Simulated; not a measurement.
# Te2Mo: normal modes, part 2 of 2

This session takes Te2Mo and sets out to relax the cell and compute the harmonic modes.

DFT r2SCAN, scalar-relativistic, plane waves, PAW.

## 4. The undisturbed cell

input.yaml

```yaml
crystal:
  lattice:
    - [3.5628807655, 0.0, 0.0]
    - [-1.7814403828, 3.0855452536, 0.0]
    - [0.0, 0.0, 31.6214331878]
  atoms:
    - { symbol: Te, position: [0.0, 0.0, 0.9434046267] }
    - { symbol: Te, position: [0.3333333333, 0.6666666667, 0.7105931552] }
    - { symbol: Te, position: [0.3333333333, 0.6666666667, 0.1762474449] }
    - { symbol: Te, position: [0.3333333333, 0.6666666667, 0.8237525551] }
    - { symbol: Te, position: [0.3333333333, 0.6666666667, 0.2894068448] }
    - { symbol: Te, position: [0.0, 0.0, 0.0565953733] }
    - { symbol: Mo, position: [0.0, 0.0, 0.7671377773] }
    - { symbol: Mo, position: [0.0, 0.0, 0.2328622227] }
    - { symbol: Mo, position: [0.3333333333, 0.6666666667, 0.0] }
basis:
  ecutwfc: 500
kpoints:
  mp_grid: { grid: [12, 12, 1] }
hamiltonian:
  xc: r2scan
scf:
  occupations: { method: gaussian, width: 0.05 }
output:
  forces: true
  stress: true
  eigenvalues: true
```

On the command line:

```console
$ dft run input.yaml --threads 2 --pin off --max-ram 5120MiB --backend cpu --events-out ev --progress --plain --runs-dir out
```

The log of the run, shortened:

```text
Warning: RAYON_NUM_THREADS=2 ignored (pool sized by the plan → 2); use --threads N
[...]
Pseudopotentials: kind: paw
Pseudopotential: Te, paw, valence charge 16, recommended cutoff 500 eV (meta_gga), Te.paw
Pseudopotential: Mo, paw, valence charge 14, recommended cutoff 500 eV (meta_gga), Mo.paw
Functional definition: r2SCAN
[...]
Crystal: 9 atoms, lattice volume = 347.628 Å³
Basis set: ecut = 500 eV, 8923 PW (Γ), exchange–correlation on 108×108×960 points (64 copies of the dense FFT grid, shifted against one another)
Bands: 83, of which v1, the nominal top of the filled ones, is band 69 counted from 1 (68 counted from 0)
Symmetry: 12 space group operations
Space group: P-6m2 (ITA 187), of the structure as read, at distance tolerance 7.0e-5 Å
k-points: 19 of 144 (time reversal used)
[...]
SCF converged after 9 iterations
Free energy (F): -56874.396790 eV
[...]
E sigma→0 (E₀):  -56874.396790 eV
Fermi energy:    6.676466 eV
[...]
--- Forces (eV/Å), atoms counted from 1 ---
  atom   1  Te    -0.00000000    -0.00000000    -0.00261113
  atom   2  Te     0.00000000     0.00000000    -0.00097722
  atom   3  Te     0.00000000     0.00000000    -0.00013375
  atom   4  Te     0.00000000     0.00000000     0.00013375
  atom   5  Te     0.00000000     0.00000000     0.00097722
  atom   6  Te    -0.00000000    -0.00000000     0.00261113
  atom   7  Mo    -0.00000000    -0.00000000     0.00038895
  atom   8  Mo    -0.00000000    -0.00000000    -0.00038895
[...]
--- Stress (GPa, compression-positive) ---
        0.001614      -0.000000       0.000000
       -0.000000       0.001614       0.000000
        0.000000       0.000000       0.008745
  P = ⅓ Tr σ = 0.0040 GPa (0.040 kbar)
--- Band table (eV; the first three rows and the last of 19) ---
[...]
```

Wall time 57 s (2 threads of Arm Neoverse V2, shared host); peak memory 1.4 GiB.

The reference gives a free energy of -56874.3968 eV, pressure 0.00 GPa, largest force 0.003 eV/Å and gap on the mesh 1.08 eV.

## 5. Harmonic modes of this cell

Edit input.yaml of step 4 so:

```diff
@@ -24,4 +24,8 @@
 output:
-  forces: true
-  stress: true
   eigenvalues: true
+phonons:
+  method: fd
+  supercell: [1, 1, 1]
+  amplitude: 0.02
+  eigenvectors: true
+  dielectric: false
```

On the command line:

```console
$ dft run input.yaml --threads 2 --pin off --max-ram 5120MiB --backend cpu --events-out ev --progress --plain --runs-dir out
```

The log of the run:

```text
Warning: RAYON_NUM_THREADS=2 ignored (pool sized by the plan → 2); use --threads N
Engine: dft, aarch64-unknown-linux-gnu
Pseudopotentials: kind: paw
Pseudopotential: Te, paw, valence charge 16, recommended cutoff 500 eV (meta_gga), Te.paw
Pseudopotential: Mo, paw, valence charge 14, recommended cutoff 500 eV (meta_gga), Mo.paw
Functional definition: r2SCAN
  parameter k0 = 0.174
  parameter k1 = 0.065
  parameter a1 = 4.9479
  exchange = r2scan_x(k0 = k0, k1 = k1, a1 = a1)
  correlation = r2scan_c
Crystal: 9 atoms, lattice volume = 347.628 Å³
Basis set: ecut = 500 eV, 8923 PW (Γ), exchange–correlation on 135×135×1200 points (125 copies of the dense FFT grid, shifted against one another)
Bands: 83, of which v1, the nominal top of the filled ones, is band 69 counted from 1 (68 counted from 0)
Symmetry: 12 space group operations
k-points: 19 of 144 (time reversal used)
Non-local potential: Te, projectors of the file, l = 0: 2, l = 1: 2, l = 2: 2, l = 3: 2
Non-local potential: Mo, projectors of the file, l = 0: 3, l = 1: 2, l = 2: 2, l = 3: 1
PAW form: soft (Blöchl's): semilocal exchange-correlation on the pseudo side does not see the compensation charge
PAW frozen core: Te, regenerated for the run's functional (the file was generated under x = pbe(κ = 0.804, μ = 0.2195149727645171), c = pbe(β = 0.06672455060314922))
PAW frozen core: Mo, regenerated for the run's functional (the file was generated under x = pbe(κ = 0.804, μ = 0.2195149727645171), c = pbe(β = 0.06672455060314922))
PAW one-centre angular grid: Te, 590 points (default); XC on 160 Gauss nodes
PAW one-centre angular grid: Mo, 590 points (default); XC on 160 Gauss nodes
Initial density: superposition of atomic densities (neutral atoms: chi_scale 0, normalization atom), corrected by the library's trained network
Initial wavefunctions: pseudopotential atomic-orbital guess
Functional: x = r2scan, c = r2scan; τ floored in thin density (d = 2e-4 eV/Å³)
SCF iter   1: F=—  HF=-56874.312793 eV  |F-HF|=—  |Δ(HF+E_count)|=         —  Δρ=6.50e-3  dr2=3.11e-1  dr2_τ=5.76e-2  ethr=1.77e-3  ⟨swp⟩=8.8  Hψ=6488  notcnv=0  defer=5
preconditioner: auto → Resta (q_TF=auto, 2.339 Å⁻¹)  ε∞=4.8  [insulator: Δε(μ)=1.021 eV  Ē_g=7.488 eV  σ=0.050 eV  W_gap=1.00  n_scr=88 (ndim 8)  ℏωp=14.6 eV  f_vac=0.327  D(μ)=0.00/eV (n_scr^D=0)  ε∞_Penn≈4.8  vacuum switching on, ρ_ref=4.1e-3 e/Å³]
SCF iter   2: F=—  HF=-56874.392544 eV  |F-HF|=—  |Δ(HF+E_count)|=   7.98e-2  Δρ=4.15e-3  dr2=1.11e-1  dr2_τ=1.85e-2  ethr=2.25e-4  ⟨swp⟩=2.9  Hψ=2587  notcnv=0  defer=116
SCF iter   3: F=—  HF=-56874.387298 eV  |F-HF|=—  |Δ(HF+E_count)|=   5.25e-3  Δρ=2.26e-3  dr2=7.20e-3  dr2_τ=5.51e-4  ethr=8.08e-5  ⟨swp⟩=2.0  Hψ=1925  notcnv=0  defer=116
SCF iter   4: F=—  HF=-56874.396943 eV  |F-HF|=—  |Δ(HF+E_count)|=   9.64e-3  Δρ=6.57e-4  dr2=6.17e-3  dr2_τ=2.34e-4  ethr=5.22e-6  ⟨swp⟩=3.1  Hψ=2480  notcnv=0  defer=116
SCF iter   5: F=—  HF=-56874.396623 eV  |F-HF|=—  |Δ(HF+E_count)|=   3.20e-4  Δρ=1.95e-4  dr2=2.09e-4  dr2_τ=8.75e-6  ethr=4.47e-6  ⟨swp⟩=2.0  Hψ=1740  notcnv=0  defer=116
SCF iter   6: F=—  HF=-56874.396659 eV  |F-HF|=—  |Δ(HF+E_count)|=   3.63e-5  Δρ=5.81e-5  dr2=1.64e-5  dr2_τ=1.38e-6  ethr=1.51e-7  ⟨swp⟩=2.3  Hψ=2133  notcnv=0  defer=116
SCF iter   7: F=—  HF=-56874.396682 eV  |F-HF|=—  |Δ(HF+E_count)|=   2.25e-5  Δρ=1.64e-5  dr2=1.36e-6  dr2_τ=5.38e-8  ethr=1.19e-8  ⟨swp⟩=2.1  Hψ=1976  notcnv=0  defer=116
SCF iter   8: F=—  HF=-56874.396790 eV  |F-HF|=—  |Δ(HF+E_count)|=   1.08e-4  Δρ=1.44e-5  dr2=2.16e-6  dr2_τ=1.43e-7  ethr=9.83e-10  ⟨swp⟩=2.5  Hψ=2287  notcnv=0  defer=116
SCF iter   9: F=—  HF=-56874.396790 eV  |F-HF|=—  |Δ(HF+E_count)|=   8.15e-8  Δρ=3.67e-6  dr2=1.13e-7  dr2_τ=8.58e-9  ethr=9.83e-10  ⟨swp⟩=2.0  Hψ=1857  notcnv=0  defer=116
SCF iter  10: F=—  HF=-56874.396790 eV  |F-HF|=—  |Δ(HF+E_count)|=   6.63e-8  Δρ=1.04e-6  dr2=1.14e-8  dr2_τ=1.58e-10  ethr=8.22e-11  ⟨swp⟩=2.0  Hψ=1951  notcnv=0  defer=116
[... 2 lines left out ...]
SCF 1 converged in 12 iterations: F = -56874.396790 eV  dr2 = 7.67e-11
Initial density: handed on by an earlier stage of this run
Initial wavefunctions: those handed on with the density
[... 2 lines left out ...]
preconditioner: auto → Resta (q_TF=auto, 2.339 Å⁻¹)  ε∞=4.9  [insulator: Δε(μ)=1.080 eV  Ē_g=7.457 eV  σ=0.050 eV  W_gap=1.00  n_scr=88 (ndim 8)  ℏωp=14.6 eV  f_vac=0.326  D(μ)=0.00/eV (n_scr^D=0)  ε∞_Penn≈4.9  vacuum switching on, ρ_ref=4.0e-3 e/Å³]
[... 1 line left out ...]
SCF 2 converged in 2 iterations: F = -56874.396790 eV  dr2 = 4.30e-11
Symmetry: 1 space group operations
k-points: 74 of 144 (time reversal used)
[... 2 lines left out ...]
preconditioner: auto → Resta (q_TF=auto, 2.339 Å⁻¹)  ε∞=4.9  [insulator: Δε(μ)=1.077 eV  Ē_g=7.458 eV  σ=0.050 eV  W_gap=1.00  n_scr=88 (ndim 8)  ℏωp=14.6 eV  f_vac=0.326  D(μ)=0.00/eV (n_scr^D=0)  ε∞_Penn≈4.9  vacuum switching on, ρ_ref=4.0e-3 e/Å³]
[... 5 lines left out ...]
SCF iter   7: F=—  HF=-56874.393429 eV  |F-HF|=—  |Δ(HF+E_count)|=   1.21e-8  Δρ=3.02e-6  dr2=4.46e-8  dr2_τ=9.59e-10  ethr=6.20e-10  ⟨swp⟩=2.0  Hψ=7005  notcnv=0  defer=148
SCF iter   8: F=—  HF=-56874.393429 eV  |F-HF|=—  |Δ(HF+E_count)|=   2.54e-8  Δρ=9.98e-7  dr2=8.28e-9  dr2_τ=4.49e-10  ethr=3.23e-11  ⟨swp⟩=2.1  Hψ=8233  notcnv=0  defer=148
SCF iter   9: F=—  HF=-56874.393429 eV  |F-HF|=—  |Δ(HF+E_count)|=   1.78e-9  Δρ=7.46e-7  dr2=5.71e-9  dr2_τ=4.22e-10  ethr=6.00e-12  ⟨swp⟩=2.0  Hψ=7301  notcnv=0  defer=148
SCF iter  10: F=—  HF=-56874.393429 eV  |F-HF|=—  |Δ(HF+E_count)|=  1.75e-10  Δρ=1.88e-7  dr2=2.41e-10  dr2_τ=5.11e-12  ethr=4.14e-12  ⟨swp⟩=2.0  Hψ=6665  notcnv=0  defer=148
SCF iter  11: F=-56874.393429 eV  HF=-56874.393429 eV  |F-HF|=7.28e-11  |Δ(HF+E_count)|=  1.46e-11  Δρ=7.53e-8  dr2=7.48e-11  dr2_τ=9.04e-13  ethr=1.00e-12  ⟨swp⟩=5.0  Hψ=20288  notcnv=0
SCF 3 converged in 11 iterations: F = -56874.393429 eV  dr2 = 7.48e-11
Symmetry: 2 space group operations
k-points: 43 of 144 (time reversal used)
iter 1 solved again at ethr=5.54e-7 eV; its pass at ethr=3.10e-3 eV (dr2=7.64e-4 eV) is discarded
SCF iter   1: F=—  HF=-56874.395014 eV  |F-HF|=—  |Δ(HF+E_count)|=         —  Δρ=2.45e-4  dr2=7.76e-4  dr2_τ=1.76e-5  ethr=5.54e-7  ⟨swp⟩=3.0  Hψ=16614  notcnv=0  defer=181
preconditioner: auto → Resta (q_TF=auto, 2.339 Å⁻¹)  ε∞=4.9  [insulator: Δε(μ)=1.074 eV  Ē_g=7.453 eV  σ=0.050 eV  W_gap=1.00  n_scr=88 (ndim 8)  ℏωp=14.6 eV  f_vac=0.326  D(μ)=0.00/eV (n_scr^D=0)  ε∞_Penn≈4.9  vacuum switching on, ρ_ref=4.0e-3 e/Å³]
SCF iter   2: F=—  HF=-56874.394977 eV  |F-HF|=—  |Δ(HF+E_count)|=   3.65e-5  Δρ=1.42e-4  dr2=1.34e-4  dr2_τ=5.19e-6  ethr=5.54e-7  ⟨swp⟩=2.0  Hψ=4110  notcnv=0  defer=181
SCF iter   3: F=—  HF=-56874.394978 eV  |F-HF|=—  |Δ(HF+E_count)|=   3.90e-7  Δρ=8.02e-5  dr2=2.64e-5  dr2_τ=1.07e-6  ethr=9.70e-8  ⟨swp⟩=2.0  Hψ=4120  notcnv=0  defer=181
SCF iter   4: F=—  HF=-56874.394980 eV  |F-HF|=—  |Δ(HF+E_count)|=   1.81e-6  Δρ=4.40e-5  dr2=2.04e-5  dr2_τ=8.66e-7  ethr=1.91e-8  ⟨swp⟩=2.0  Hψ=4664  notcnv=0  defer=181
Step cancelled. What follows is not a result of the run: it is the report of the last solve that finished, which converged after 11 SCF iterations.
Free energy (F): -56874.393429 eV
Harris-Foulkes:  -56874.393429 eV  (|F-HF|=7.28e-11)
Internal energy: -56874.393429 eV  (E = F + TS)
E sigma→0 (E₀):  -56874.393429 eV
Fermi energy:    6.672800 eV
--- Per-component energies (eV) ---
  E_band       = -2667.911232
  E_kinetic    = 2405.535682
  E_local      = -97019.839940  (includes V_loc(G=0)·N_el)
  E_nonlocal   = -1430.484070
  E_hartree    = 48755.081727
  E_xc         = -1226.555951
  E_vxc        = -1438.348995  (∫ρ·V_xc dr)
  E_paw        = -37773.539566  (= ΣΔE_a)
  E_vpaw       = -2786.724801  (= ΣTr[D̂ρ^β])
  E_aug_tail   = -0.000231  (compensation charges beyond the density's cutoff)
  E_vtau       = 91.786020  (kinetic-family band-sum trace: ∫τ·v_τ [+ j·A + Jᵃ·Aᵃ] dr)
  E_ewald      = 29414.363398
  E_core_change = 1.045522  (= ΣΔE_core)
  E_smearing   = -0.000000  (= −TS)
  E_closure    = 0.000000  (closes the sum)
  Σ components = -56874.393429   (vs F -56874.393429, Δ=0.00e0)
--- Forces (eV/Å), atoms counted from 1 ---
  atom   1  Te     0.11373888     0.00058310     0.11816773
  atom   2  Te    -0.00005001     0.00000033    -0.00116527
  atom   3  Te     0.00039450     0.00000341     0.00001898
  atom   4  Te     0.00039548     0.00000331     0.00032060
  atom   5  Te    -0.00004980     0.00000032     0.00073922
  atom   6  Te     0.11948171     0.00067723     0.13158404
  atom   7  Mo     0.00020696    -0.00000089     0.00101497
  atom   8  Mo     0.00020935    -0.00000071     0.00020679
  atom   9  Mo    -0.23432577    -0.00126609    -0.25088819
  max |Σ_I F_I| component: 1.30e-6 eV/Å
End of that report.
Error: SIGTERM received: cancelled by the caller after 4 completed SCF iterations
```

Wall time 6.6 min (2 threads of Arm Neoverse V2, shared host).

Time ran out before the run ended; nothing from it is used below.

## 6. Outcome

What follows sums up all 2 parts.

```
                                                               quantity                                                                        value
                                                           relaxed cell  a = 3.563 Å, b = 3.563 Å, c = 31.621 Å, α = 90.00°, β = 90.00°, γ = 120.00°
                                                   space group (0.01 Å)                                                              P-6m2 (No. 187)
                                                                 volume                                                                38.63 Å³/atom
formation energy (elements from runs with the same settings, not shown)                                                                -0.30 eV/atom
                 zone-centre modes of this cell by finite displacements                                                                      timeout
```

**Reading.** Relaxation left the volume within 0.5 % of the start. These runs have no spin-orbit coupling; with Te it would split and shift bands. The cell holds empty space of several Å, a single layer or slab in vacuum, so volume, pressure and the long edge depend on that space.
